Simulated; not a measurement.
# LaCuIr4: a trial structure relaxed, part 4 of 4

The task: take a trial cell of LaCuIr4 to zero force and stress.

DFT PBE, scalar-relativistic, plane waves, PAW. The steps go on from the part before.

### Step 6. The same system, input altered

The input, input.yaml:

```yaml
crystal:
  lattice:
    - [0.0, 3.765527434, 3.765527434]
    - [3.765527434, 0.0, 3.765527434]
    - [3.765527434, 3.765527434, 0.0]
  atoms:
    - { symbol: La, position: [0.25, 0.25, 0.25] }
    - { symbol: Cu, position: [0.0, 0.0, 0.0] }
    - { symbol: Ir, position: [0.6254668539, 0.6254668539, 0.6254668539] }
    - { symbol: Ir, position: [0.6254668539, 0.6254668539, 0.1235994383] }
    - { symbol: Ir, position: [0.6254668539, 0.1235994383, 0.6254668539] }
    - { symbol: Ir, position: [0.1235994383, 0.6254668539, 0.6254668539] }
basis:
  ecutwfc: 420
kpoints:
  mp_grid: { grid: [10, 10, 10] }
hamiltonian:
  xc: pbe
scf:
  occupations: { method: gaussian, width: 0.1 }
  max_iter: 60
output:
  forces: true
  eigenvalues: true
  stress: true
magnetization:
  spin_polarized: true
  initial_magnetization: 15
```

Started as:

```sh
$ dft run input.yaml --threads 1 --pin off --max-ram 2560MiB --backend cpu --events-out ev --progress --plain --runs-dir out
```

Output, cut to the lines that bear on the results:

```text
Warning: where an SCF of this run starts from atoms to list the orders of its open shells, La (site 0, from 0) starts with 0.13 μB on its 4f shell and 0.87 μB on its 5d shell, in the place of the 2.50 μB that the deck gives it: its open shells can hold no more by Hund's first rule. To [...]
Warning: RAYON_NUM_THREADS=1 ignored (pool sized by the plan → 1); use --threads N
[...]
Pseudopotentials: kind: paw
Pseudopotential: La, paw, valence charge 11, recommended cutoff 420 eV (normal), La.paw
Pseudopotential: Cu, paw, valence charge 19, recommended cutoff 420 eV (normal), Cu.paw
Pseudopotential: Ir, paw, valence charge 17, recommended cutoff 420 eV (normal), Ir.paw
Functional definition: PBE
[...]
WARN: the starting moments were not kept: the SCF closed with an absolute magnetisation of 9.0e-5 μB, where they sum to 15 μB in size (6 sites). That is at most 0.1 of that sum. Measured as dr2_m measures the in/out step, that magnetisation stands 9.5e-10 eV from none, at or under the [...]
Free energy (F): -60617.184591 eV
[...]
E sigma→0 (E₀):  -60617.163994 eV
Entropy (-TS):   -0.041195 eV (-6.866 meV/atom)
Fermi energy:    18.323765 eV
[...]
--- Forces (eV/Å), atoms counted from 1 ---
  atom   1  La     0.00000000     0.00000000    -0.00000000
  atom   2  Cu    -0.00000000     0.00000000     0.00000000
  atom   3  Ir    -0.00049052    -0.00049052    -0.00049052
  atom   4  Ir     0.00049052     0.00049052    -0.00049052
  atom   5  Ir     0.00049052    -0.00049052     0.00049052
  atom   6  Ir    -0.00049052     0.00049052     0.00049052
[...]
--- Stress (GPa, compression-positive) ---
        0.012609      -0.000000       0.000000
       -0.000000       0.012609      -0.000000
        0.000000      -0.000000       0.012609
  P = ⅓ Tr σ = 0.0126 GPa (0.126 kbar)
--- Band table (eV; the first three rows and the last of 94) ---
[...]
```

It took 64 s on 1 thread of Intel Xeon 6975P-C (Granite Rapids), shared host; peak memory 0.79 GiB.

### Step 7. Can this result be trusted?

The run converged and reported no error, with warnings (given moment on shells, seeded moment not kept). Its log warns: «where an SCF of this run starts from atoms to list the orders of its open shells, La (site 0, from 0) starts with 0.13 μB on its 4f shell and 0.87 μB on its 5d shell ...»

In the input, magnetization.spin_polarized is true; magnetization.initial_magnetization is 15. A typed moment is only a start; here the run ends at the energy of the run without it (within 1 meV an atom), so the result stands.

No remedy is needed.

```csv
run,ending,energy change,pressure (GPa),gap (eV),force (eV/Å),cycles,time
step 5,converged,0,0.0,0.00,0.00,-,59 s
altered,converged,0.0 meV/atom,0.0,0.00,0.00,17,64 s
```

With the changed spin polarisation the energy stays within 0.5 meV/atom: no moment survives, so both runs end on the same non-magnetic state.

### Step 8. Summary of results

The summary covers parts 1 to 4. Changes of volume or cell count from the first structure of part 1.

| quantity | value |
| --- | --- |
| symmetry at the end (tolerance 0.05 Å) | space group F-43m (No. 216) |
| conventional cell | a = 7.531 Å, b = 7.531 Å, c = 7.531 Å, α = 90.00°, β = 90.00°, γ = 90.00° |
| volume | 17.80 Å³/atom |
| energy over the elements | -0.11 eV/atom |
| gap on the mesh | none (metal) |

In words: The space group F-43m (No. 216) is kept, and the volume per atom grows by 11.8 % from the first guess. It lies below the elements, which doesn't yet make it stable: competing phases were not computed in this session. No finished test with a distortion of lower symmetry is shown, so the end may be a saddle point. Spin-orbit coupling is left out for Ir, La. Other magnetic orders were not searched.
